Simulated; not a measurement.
# SnSe: an energy map of one atom

This session takes SnSe and sets out to map the energy of atom 2 (Se) over a plane.

Computed with an electronic-structure code (DFT PBE+D3(BJ), scalar-relativistic, plane waves, PAW, unless a step's input says otherwise).

2 further runs of the same task are left out: 2 set aside as unsound or not needed.

### Step 1. The system as given

It takes space group Fm-3m (No. 225, cubic). The conventional cell has a = 5.978 Å, b = 5.978 Å, c = 5.978 Å, α = 90.00°, β = 90.00°, γ = 90.00°. Sn (site symmetry m-3m) has 6 Se at 2.99 Å as nearest neighbours. Around Se (site symmetry m-3m) lie 6 Sn at 2.99 Å.

As a file:

```cif
data_structure
_symmetry_space_group_name_H-M 'P 1'
_symmetry_Int_Tables_number 1
_cell_length_a 4.2268
_cell_length_b 4.2268
_cell_length_c 4.2268
_cell_angle_alpha 60.000
_cell_angle_beta 60.000
_cell_angle_gamma 60.000
_cell_volume 53.40
loop_
_atom_site_label
_atom_site_type_symbol
_atom_site_fract_x
_atom_site_fract_y
_atom_site_fract_z
_atom_site_occupancy
Sn1 Sn 0.00000 0.00000 0.00000 1
Se1 Se 0.50000 0.50000 0.50000 1
```

It is the result of an earlier relaxation at this level (volume 26.70 Å³/atom; gap on the mesh: 0.52 eV).

### Step 2. The reference: the undisturbed cell on the scan's mesh

File input.yaml:

```yaml
crystal:
  lattice:
    - [0.0, 2.9887688397, 2.9887688397]
    - [2.9887688397, 0.0, 2.9887688397]
    - [2.9887688397, 2.9887688397, 0.0]
  atoms:
    - { symbol: Sn, position: [0.0, 0.0, 0.0] }
    - { symbol: Se, position: [0.5, 0.5, 0.5] }
basis:
  ecutwfc: 420
kpoints:
  mp_grid: { grid: [10, 10, 10] }
hamiltonian:
  xc: pbe
  dispersion: d3bj
scf:
  occupations: { method: gaussian, width: 0.05 }
output:
  forces: true
  stress: true
  eigenvalues: true
  write_density: true
  write_potential: true
  elf: true
  volumetric_format: npy
```

Command:

```bash
$ dft run input.yaml --threads 2 --pin off --max-ram 5120MiB --backend cpu --events-out ev --progress --plain --runs-dir out
```

The program printed (excerpt; [...] marks lines left out):

```text
Warning: RAYON_NUM_THREADS=2 ignored (pool sized by the plan → 2); use --threads N
[...]
Pseudopotentials: kind: paw
Pseudopotential: Sn, paw, valence charge 14, recommended cutoff 420 eV (normal), Sn.paw
Pseudopotential: Se, paw, valence charge 16, recommended cutoff 420 eV (normal), Se.paw
Functional definition: PBE
[...]
Crystal: 2 atoms, lattice volume = 53.396 Å³
Basis set: ecut = 420 eV, 1037 PW (Γ), exchange–correlation on 60×60×60 points (8 copies of the dense FFT grid, shifted against one another)
Bands: 19, of which v1, the nominal top of the filled ones, is band 15 counted from 1 (14 counted from 0)
Symmetry: 48 space group operations
Space group: Fm-3m (ITA 225), of the structure as read, at distance tolerance 3.8e-5 Å
k-points: 47 of 1000
[...]
SCF iter   1: F=—  HF=-11494.867405 eV  |F-HF|=—  |Δ(HF+E_count)|=         —  Δρ=5.08e-4  dr2=1.06e-4  ethr=1.77e-3  ⟨swp⟩=5.8  Hψ=4290  notcnv=0
[...]
SCF iter   6: F=-11494.866549 eV  HF=-11494.866549 eV  |F-HF|=1.58e-7  |Δ(HF+E_count)|=   7.98e-7  Δρ=1.41e-5  dr2=9.49e-8  ethr=3.33e-10  ⟨swp⟩=6.3  Hψ=5700  notcnv=0
[...]
SCF converged after 6 iterations
Free energy (F): -11494.866549 eV
[...]
E sigma→0 (E₀):  -11494.866549 eV
Fermi energy:    9.631710 eV
[...]
--- Forces (eV/Å), atoms counted from 1 ---
  atom   1  Sn    -0.00000000    -0.00000000     0.00000000
  atom   2  Se     0.00000000     0.00000000     0.00000000
[...]
--- Stress (GPa, compression-positive) ---
       -0.018595      -0.000000       0.000000
        0.000000      -0.018595      -0.000000
        0.000000      -0.000000      -0.018595
  P = ⅓ Tr σ = -0.0186 GPa (-0.186 kbar)
--- Band table (eV; the first three rows and the last of 47) ---
  k-point 0: bands = ["-38.3281", "-38.3281", "-38.3264", "-38.3264", "-38.3264", "-12.2125", "-12.2125", "-12.2125", "-12.2107", "-12.2107", "-4.6191", "4.3958", "7.1437", "7.1437", "7.1437", "13.7921", "13.7921", "13.7921", "15.2390"]
[...]
```

It took 3.5 s on 2 threads of AMD EPYC (Zen 3), shared host; peak memory 0.39 GiB.

The maps below are laid out on this run's own conventional cell (a, b, c = 5.978, 5.978, 5.978 Å).

Density in a lattice plane of the grid's cell (edges 5.98 and 5.98 Å, at 0.000 of the third edge), which holds Sn and Se.

Ten even steps from '0' (0.06 e/Å³) to '9' (45.34 e/Å³):
```
210000000002420000000001
000000000000000000000000
000000000000000000000000
000000000000000000000000
000000000000000000000000
000000000000000000000000
000000000000000000000000
000000000000000000000000
420000000001210000000002
951000000012321000000015
420000000001210000000002
000000000000000000000000
000000000000000000000000
000000000000000000000000
000000000000000000000000
000000000000000000000000
000000000000000000000000
000000000000000000000000
210000000002420000000001
321000000015951000000012
```
Columns run along the first of these edges and rows up along the second, over one cell in 24 and 20 even steps from the bottom left corner. Atoms in the plane (fractional): Sn at (0.00, 0.00), Sn at (0.50, 0.50), Se at (0.00, 0.50), Se at (0.50, 0.00).

ELF in the same plane.

Ten even steps from ' ' (0.00) to '@' (0.79):
```
    ..====--==##@@@@%%++--++%%@@@@##==--====..  
..::--==------**%%@@@@@@%%@@@@@@%%**------==--::
======----::::==##%%@@@@@@@@@@%%##==::::----====
--------::....::==**##%%%%%%##**==::....::------
++====--....  ....--====++====--....  ....--====
%%%%##**==::....::--------------::....::==**##%%
@@@@@@%%##==::::----==========----::::==##%%@@@@
%%@@@@@@%%**------==--::..::--==------**%%@@@@@@
--++%%@@@@##==--====..      ..====--==##@@@@%%++
..--##@@@@##++--==--..      ..--==--++##@@@@##--
--++%%@@@@##==--====..      ..====--==##@@@@%%++
%%@@@@@@%%**------==--::..::--==------**%%@@@@@@
@@@@@@%%##==::::----==========----::::==##%%@@@@
%%%%##**==::....::--------------::....::==**##%%
++====--....  ....--====++====--....  ....--====
--------::....::==**##%%%%%%##**==::....::------
======----::::==##%%@@@@@@@@@@%%##==::::----====
..::--==------**%%@@@@@@%%@@@@@@%%**------==--::
    ..====--==##@@@@%%++--++%%@@@@##==--====..  
    ..--==--++##@@@@##--..--##@@@@##++--==--..  
```
Columns run along the first of these edges and rows up along the second, over one cell in 24 and 20 even steps from the bottom left corner. Atoms in the plane (fractional): Sn at (0.00, 0.00), Sn at (0.50, 0.50), Se at (0.00, 0.50), Se at (0.50, 0.00).

Both are smooth fields of the valence electrons: close to the nuclei they are not physical.

Outside the cores ELF peaks at 0.79 in the shell around Se, 0.8 Å from Se.

The reference gives a free energy of -11494.8665 eV, pressure -0.02 GPa, largest force 0.000 eV/Å and gap on the mesh 0.52 eV.

### Step 3. The scan: an energy map of one atom

Atom 2 (Se) is moved by p along (0.707, 0.707, 0.000) and q along (0.000, 0.000, 1.000) (Å), all else fixed; its images in the other cells move with it. Points alike by symmetry are run once.

### Step 4. Point p = -0.450, q = -0.450

Changes to input.yaml since step 2:

```diff
@@ -7,3 +7,3 @@
     - { symbol: Sn, position: [0.0, 0.0, 0.0] }
-    - { symbol: Se, position: [0.5, 0.5, 0.5] }
+    - { symbol: Se, position: [0.4247181659, 0.4247181659, 0.4688172433] }
 basis:
@@ -21,5 +21 @@
   eigenvalues: true
-  write_density: true
-  write_potential: true
-  elf: true
-  volumetric_format: npy
```

Command:

```bash
$ dft run input.yaml --threads 2 --pin off --max-ram 5120MiB --backend cpu --events-out ev --progress --plain --runs-dir out
```

The program printed (excerpt; [...] marks lines left out):

```text
Warning: RAYON_NUM_THREADS=2 ignored (pool sized by the plan → 2); use --threads N
[...]
[... 4 set-up lines as earlier in the session ...]
[...]
Crystal: 2 atoms, lattice volume = 53.396 Å³
Basis set: ecut = 420 eV, 1037 PW (Γ), exchange–correlation on 60×60×60 points (8 copies of the dense FFT grid, shifted against one another)
Bands: 19, of which v1, the nominal top of the filled ones, is band 15 counted from 1 (14 counted from 0)
Symmetry: 2 space group operations
Space group: Cm (ITA 8), of the structure as read, at distance tolerance 3.8e-5 Å
k-points: 282 of 1000 (time reversal used)
[...]
SCF iter   1: F=—  HF=-11494.515981 eV  |F-HF|=—  |Δ(HF+E_count)|=         —  Δρ=1.65e-3  dr2=1.62e-3  ethr=1.77e-3  ⟨swp⟩=6.0  Hψ=27058  notcnv=0
[...]
SCF iter   6: F=-11494.515123 eV  HF=-11494.515123 eV  |F-HF|=8.37e-11  |Δ(HF+E_count)|=   2.31e-8  Δρ=3.30e-6  dr2=5.40e-9  ethr=3.16e-10  ⟨swp⟩=3.2  Hψ=22804  notcnv=0
[...]
SCF converged after 6 iterations
Free energy (F): -11494.515123 eV
[...]
E sigma→0 (E₀):  -11494.515123 eV
Fermi energy:    9.750696 eV
[...]
--- Forces (eV/Å), atoms counted from 1 ---
  atom   1  Sn    -0.66923521    -0.66923521    -1.36163687
  atom   2  Se     0.66922888     0.66922888     1.36165322
[...]
--- Stress (GPa, compression-positive) ---
        4.642578      -0.488781      -1.003396
       -0.488781       4.642578      -1.003396
       -1.003396      -1.003396       9.120523
  P = ⅓ Tr σ = 6.1352 GPa (61.352 kbar)
--- Band table (eV; the first three rows and the last of 282) ---
  k-point 0: bands = ["-38.5294", "-38.5274", "-38.4941", "-38.4822", "-38.4734", "-12.1501", "-12.1424", "-12.1195", "-12.1093", "-12.1091", "-5.0344", "4.6584", "6.4828", "6.8364", "7.6059", "12.1520", "12.7884", "13.5168", "15.7635"]
[...]
```

Run time: 20 s. Hardware: 2 threads of AMD EPYC (Zen 3), shared host; peak memory 0.59 GiB.

### Step 5. Variant: occupations.method cold

Changes to input.yaml since step 4:

```diff
@@ -16,6 +16,6 @@
 scf:
-  occupations: { method: gaussian, width: 0.05 }
+  occupations: { method: cold, width: 0.05 }
 output:
   forces: true
+  eigenvalues: true
   stress: true
-  eigenvalues: true
```

Command:

```bash
$ dft run input.yaml --threads 2 --pin off --max-ram 5120MiB --backend cpu --events-out ev --progress --plain --runs-dir out
```

The program printed (excerpt; [...] marks lines left out):

```text
Warning: RAYON_NUM_THREADS=2 ignored (pool sized by the plan → 2); use --threads N
[...]
[... 4 set-up lines as earlier in the session ...]
[...]
Crystal: 2 atoms, lattice volume = 53.396 Å³
Basis set: ecut = 420 eV, 1037 PW (Γ), exchange–correlation on 60×60×60 points (8 copies of the dense FFT grid, shifted against one another)
Bands: 19, of which v1, the nominal top of the filled ones, is band 15 counted from 1 (14 counted from 0)
[... 2 set-up lines as earlier in the session ...]
k-points: 282 of 1000 (time reversal used)
[...]
Free energy (F): -11494.515123 eV
[...]
E sigma→0 (E₀):  -11494.515123 eV
Fermi energy:    9.785009 eV
Step filling:    the computed levels leave a gap of 0.4657 eV = 9.3 smearing widths at the electron count; against every level under it full and every level over it empty, smearing changes F+E_penalty+E_count by +1.56e-13 meV and its σ→0 estimate by -1.04e-11 meV
[...]
--- Forces (eV/Å), atoms counted from 1 ---
  atom   1  Sn    -0.66923146    -0.66923146    -1.36169934
  atom   2  Se     0.66921918     0.66921918     1.36157854
[...]
--- Stress (GPa, compression-positive) ---
        4.642760      -0.488752      -1.003279
       -0.488752       4.642760      -1.003279
       -1.003275      -1.003275       9.120403
  P = ⅓ Tr σ = 6.1353 GPa (61.353 kbar)
--- Band table (eV; the first three rows and the last of 282) ---
  k-point 0: bands = ["-38.5304", "-38.5284", "-38.4951", "-38.4832", "-38.4744", "-12.1501", "-12.1423", "-12.1195", "-12.1092", "-12.1090", "-5.0345", "4.6583", "6.4828", "6.8363", "7.6058", "12.1521", "12.7884", "13.5167", "15.7635"]
[...]
```

Run time: 21 s. Hardware: 2 threads of AMD EPYC (Zen 3), shared host; peak memory 0.59 GiB.

```
    run     ending       energy change  pressure (GPa)  gap (eV)  force (eV/Å)  cycles  time
 step 4  converged                   0             6.1      0.47          1.66       6  20 s
variant  converged  0.0 meV/atom (σ→0)             6.1      0.47          1.66       5  21 s
```

Changing the smearing hardly moves the energy: 0.0 meV/atom. Cost: 5 SCF cycles against 6.

### Step 6. Point p = -0.450, q = 0.000

Changes to input.yaml since step 4:

```diff
@@ -7,3 +7,3 @@
     - { symbol: Sn, position: [0.0, 0.0, 0.0] }
-    - { symbol: Se, position: [0.4247181659, 0.4247181659, 0.4688172433] }
+    - { symbol: Se, position: [0.5, 0.5, 0.3935354092] }
 basis:
```

Command:

```bash
$ dft run input.yaml --threads 2 --pin off --max-ram 5120MiB --backend cpu --events-out ev --progress --plain --runs-dir out
```

The program printed (excerpt; [...] marks lines left out):

```text
Warning: RAYON_NUM_THREADS=2 ignored (pool sized by the plan → 2); use --threads N
[...]
[... 4 set-up lines as earlier in the session ...]
[...]
Crystal: 2 atoms, lattice volume = 53.396 Å³
Basis set: ecut = 420 eV, 1037 PW (Γ), exchange–correlation on 60×60×60 points (8 copies of the dense FFT grid, shifted against one another)
Bands: 19, of which v1, the nominal top of the filled ones, is band 15 counted from 1 (14 counted from 0)
Symmetry: 4 space group operations
Space group: Imm2 (ITA 44), of the structure as read, at distance tolerance 3.8e-5 Å
k-points: 171 of 1000 (time reversal used)
[...]
SCF iter   1: F=—  HF=-11494.735564 eV  |F-HF|=—  |Δ(HF+E_count)|=         —  Δρ=1.19e-3  dr2=9.97e-4  ethr=1.77e-3  ⟨swp⟩=5.9  Hψ=16046  notcnv=0
[...]
SCF iter   6: F=-11494.734658 eV  HF=-11494.734658 eV  |F-HF|=2.52e-8  |Δ(HF+E_count)|=   1.11e-7  Δρ=7.78e-6  dr2=2.64e-8  ethr=3.33e-10  ⟨swp⟩=6.1  Hψ=15829  notcnv=0
[...]
SCF converged after 6 iterations
Free energy (F): -11494.734658 eV
[...]
E sigma→0 (E₀):  -11494.734658 eV
Fermi energy:    9.728012 eV
[...]
--- Forces (eV/Å), atoms counted from 1 ---
  atom   1  Sn    -0.66909211    -0.66909211     0.00000000
  atom   2  Se     0.66905694     0.66905694     0.00000000
[...]
--- Stress (GPa, compression-positive) ---
        4.493596       0.000530      -0.000000
        0.000530       4.493596       0.000000
       -0.000000       0.000000       0.622928
  P = ⅓ Tr σ = 3.2034 GPa (32.034 kbar)
--- Band table (eV; the first three rows and the last of 171) ---
  k-point 0: bands = ["-38.4508", "-38.4446", "-38.4432", "-38.4211", "-38.4202", "-12.1424", "-12.1365", "-12.1320", "-12.1286", "-12.1172", "-4.8523", "4.5359", "6.6639", "7.2485", "7.2501", "12.7611", "12.8307", "14.0116", "15.1934"]
[...]
```

Wall time 12 s (2 threads of AMD EPYC (Zen 3), shared host); peak memory 0.5 GiB.

### Step 7. Point p = 0.000, q = -0.450

Changes to input.yaml since step 6:

```diff
@@ -7,3 +7,3 @@
     - { symbol: Sn, position: [0.0, 0.0, 0.0] }
-    - { symbol: Se, position: [0.5, 0.5, 0.3935354092] }
+    - { symbol: Se, position: [0.4247181659, 0.4247181659, 0.5752818341] }
 basis:
```

Command:

```bash
$ dft run input.yaml --threads 2 --pin off --max-ram 5120MiB --backend cpu --events-out ev --progress --plain --runs-dir out
```

The program printed (excerpt; [...] marks lines left out):

```text
[...]
SCF converged after 6 iterations
Free energy (F): -11494.694910 eV
[...]
E sigma→0 (E₀):  -11494.694910 eV
Fermi energy:    9.799721 eV
[...]
--- Forces (eV/Å), atoms counted from 1 ---
  atom   1  Sn     0.00000000     0.00000000    -1.36042194
  atom   2  Se    -0.00000000     0.00000000     1.36042637
[...]
--- Stress (GPa, compression-positive) ---
        0.762036       0.000000       0.000000
        0.000000       0.762036       0.000000
        0.000000       0.000000       9.609839
  P = ⅓ Tr σ = 3.7113 GPa (37.113 kbar)
--- Band table (eV; the first three rows and the last of 102) ---
  k-point 0: bands = ["-38.4583", "-38.4470", "-38.4470", "-38.4304", "-38.4292", "-12.1512", "-12.1465", "-12.1433", "-12.1215", "-12.1215", "-4.8725", "4.5237", "6.6801", "7.2443", "7.2443", "12.6881", "12.6881", "14.2605", "15.3179"]
[...]
```

Wall time 7.7 s (2 threads of AMD EPYC (Zen 3), shared host); peak memory 0.44 GiB.

### Step 8. A run with other settings

Changes to input.yaml since step 7:

```diff
@@ -16,6 +16,7 @@
 scf:
-  occupations: { method: gaussian, width: 0.05 }
+  occupations: { method: fixed }
+  max_iter: 50
 output:
   forces: true
+  eigenvalues: true
   stress: true
-  eigenvalues: true
```

Command:

```bash
$ dft run input.yaml --threads 2 --pin off --max-ram 5120MiB --backend cpu --events-out ev --progress --plain --runs-dir out
```

The program printed (excerpt; [...] marks lines left out):

```text
Warning: RAYON_NUM_THREADS=2 ignored (pool sized by the plan → 2); use --threads N
[...]
[... 4 set-up lines as earlier in the session ...]
[...]
Crystal: 2 atoms, lattice volume = 53.396 Å³
Basis set: ecut = 420 eV, 1037 PW (Γ), exchange–correlation on 60×60×60 points (8 copies of the dense FFT grid, shifted against one another)
Bands: 19, of which v1, the nominal top of the filled ones, is band 15 counted from 1 (14 counted from 0)
Symmetry: 8 space group operations
Space group: I4mm (ITA 107), of the structure as read, at distance tolerance 3.8e-5 Å
k-points: 102 of 1000 (time reversal used)
[...]
SCF iter   1: F=—  HF=-11494.695781 eV  |F-HF|=—  |Δ(HF+E_count)|=         —  Δρ=1.22e-3  dr2=1.11e-3  ethr=1.77e-3  ⟨swp⟩=4.9  Hψ=8135  notcnv=0  defer=194
[...]
SCF iter   6: F=-11494.694910 eV  HF=-11494.694910 eV  |F-HF|=3.86e-9  |Δ(HF+E_count)|=   3.26e-7  Δρ=3.49e-6  dr2=4.66e-9  ethr=3.33e-10  ⟨swp⟩=7.8  Hψ=10507  notcnv=0
[...]
SCF converged after 6 iterations
Free energy (F): -11494.694910 eV
[...]
E sigma→0 (E₀):  -11494.694910 eV
Fermi energy:    9.437671 eV
[...]
--- Forces (eV/Å), atoms counted from 1 ---
  atom   1  Sn     0.00000000     0.00000000    -1.36042064
  atom   2  Se    -0.00000000     0.00000000     1.36042931
[...]
--- Stress (GPa, compression-positive) ---
        0.762029       0.000000       0.000000
        0.000000       0.762029      -0.000000
        0.000000       0.000000       9.609841
  P = ⅓ Tr σ = 3.7113 GPa (37.113 kbar)
--- Band table (eV; the first three rows and the last of 102) ---
  k-point 0: bands = ["-38.4583", "-38.4470", "-38.4470", "-38.4304", "-38.4292", "-12.1511", "-12.1465", "-12.1433", "-12.1215", "-12.1215", "-4.8725", "4.5237", "6.6801", "7.2443", "7.2443", "12.6881", "12.6881", "14.2605", "15.3179"]
[...]
```

Wall time 7.9 s (2 threads of AMD EPYC (Zen 3), shared host); peak memory 0.42 GiB.

### Step 9. A look at that input

This run ends as converged. Convergence says nothing about whether the input makes sense.

Fixed occupations are right only where a gap separates filled from empty bands at every k-point. This system has one (0.73 eV on the mesh), so they are sound here.

The occupations need no remedy; a run with other occupations serves as a check.

```
    run     ending       energy change  pressure (GPa)  gap (eV)  force (eV/Å)  cycles   time
 step 7  converged                   0             3.7      0.73          1.36       6  7.7 s
altered  converged  0.0 meV/atom (σ→0)             3.7      0.73          1.36       6  7.9 s
```

The changed input (smearing) leaves the energy the same to the digits printed.

### Step 10. Point p = -0.450, q = -0.225

Changes to input.yaml since step 7:

```diff
@@ -7,3 +7,3 @@
     - { symbol: Sn, position: [0.0, 0.0, 0.0] }
-    - { symbol: Se, position: [0.4247181659, 0.4247181659, 0.5752818341] }
+    - { symbol: Se, position: [0.4623590829, 0.4623590829, 0.4311763263] }
 basis:
```

Command:

```bash
$ dft run input.yaml --threads 2 --pin off --max-ram 5120MiB --backend cpu --events-out ev --progress --plain --runs-dir out
```

The program printed (excerpt; [...] marks lines left out):

```text
Warning: RAYON_NUM_THREADS=2 ignored (pool sized by the plan → 2); use --threads N
[...]
[... 4 set-up lines as earlier in the session ...]
[...]
Crystal: 2 atoms, lattice volume = 53.396 Å³
Basis set: ecut = 420 eV, 1037 PW (Γ), exchange–correlation on 60×60×60 points (8 copies of the dense FFT grid, shifted against one another)
Bands: 19, of which v1, the nominal top of the filled ones, is band 15 counted from 1 (14 counted from 0)
[... 2 set-up lines as earlier in the session ...]
k-points: 282 of 1000 (time reversal used)
[...]
SCF iter   1: F=—  HF=-11494.697173 eV  |F-HF|=—  |Δ(HF+E_count)|=         —  Δρ=1.37e-3  dr2=1.33e-3  ethr=1.77e-3  ⟨swp⟩=5.9  Hψ=26576  notcnv=0
[...]
SCF iter   6: F=-11494.696219 eV  HF=-11494.696219 eV  |F-HF|=1.76e-9  |Δ(HF+E_count)|=   2.31e-8  Δρ=3.03e-6  dr2=3.94e-9  ethr=2.09e-10  ⟨swp⟩=3.1  Hψ=21964  notcnv=0
[...]
SCF converged after 6 iterations
Free energy (F): -11494.696219 eV
[...]
E sigma→0 (E₀):  -11494.696219 eV
Fermi energy:    9.696167 eV
[...]
--- Forces (eV/Å), atoms counted from 1 ---
  atom   1  Sn    -0.68600859    -0.68600859    -0.39137850
  atom   2  Se     0.68601649     0.68601649     0.39137797
[...]
--- Stress (GPa, compression-positive) ---
        4.516828      -0.159822      -0.058089
       -0.159822       4.516828      -0.058089
       -0.058089      -0.058089       2.503239
  P = ⅓ Tr σ = 3.8456 GPa (38.456 kbar)
--- Band table (eV; the first three rows and the last of 282) ---
  k-point 0: bands = ["-38.4720", "-38.4719", "-38.4483", "-38.4406", "-38.4338", "-12.1356", "-12.1355", "-12.1173", "-12.1170", "-12.1115", "-4.8965", "4.5701", "6.7098", "6.9251", "7.4655", "12.4964", "13.1060", "13.5677", "15.5981"]
[...]
```

Wall time 20 s (2 threads of AMD EPYC (Zen 3), shared host); peak memory 0.59 GiB.

### Step 11. Point p = -0.225, q = -0.450

Changes to input.yaml since step 10:

```diff
@@ -7,3 +7,3 @@
     - { symbol: Sn, position: [0.0, 0.0, 0.0] }
-    - { symbol: Se, position: [0.4623590829, 0.4623590829, 0.4311763263] }
+    - { symbol: Se, position: [0.4247181659, 0.4247181659, 0.5220495387] }
 basis:
```

Command:

```bash
$ dft run input.yaml --threads 2 --pin off --max-ram 5120MiB --backend cpu --events-out ev --progress --plain --runs-dir out
```

The program printed (excerpt; [...] marks lines left out):

```text
[...]
SCF converged after 6 iterations
Free energy (F): -11494.656897 eV
[...]
E sigma→0 (E₀):  -11494.656897 eV
Fermi energy:    9.738570 eV
[...]
--- Forces (eV/Å), atoms counted from 1 ---
  atom   1  Sn    -0.25527158    -0.25527158    -1.38578880
  atom   2  Se     0.25522821     0.25522821     1.38579522
[...]
--- Stress (GPa, compression-positive) ---
        1.704828       0.014579      -0.211411
        0.014579       1.704828      -0.211411
       -0.211412      -0.211412       9.484884
  P = ⅓ Tr σ = 4.2982 GPa (42.982 kbar)
--- Band table (eV; the first three rows and the last of 282) ---
  k-point 0: bands = ["-38.4778", "-38.4710", "-38.4611", "-38.4430", "-38.4409", "-12.1474", "-12.1376", "-12.1349", "-12.1152", "-12.1136", "-4.9147", "4.5598", "6.5944", "7.1391", "7.3741", "12.5061", "12.7090", "14.0937", "15.3467"]
[...]
```

It took 19 s on 2 threads of AMD EPYC (Zen 3), shared host; peak memory 0.59 GiB.

(Continued in part 2 of 2.)
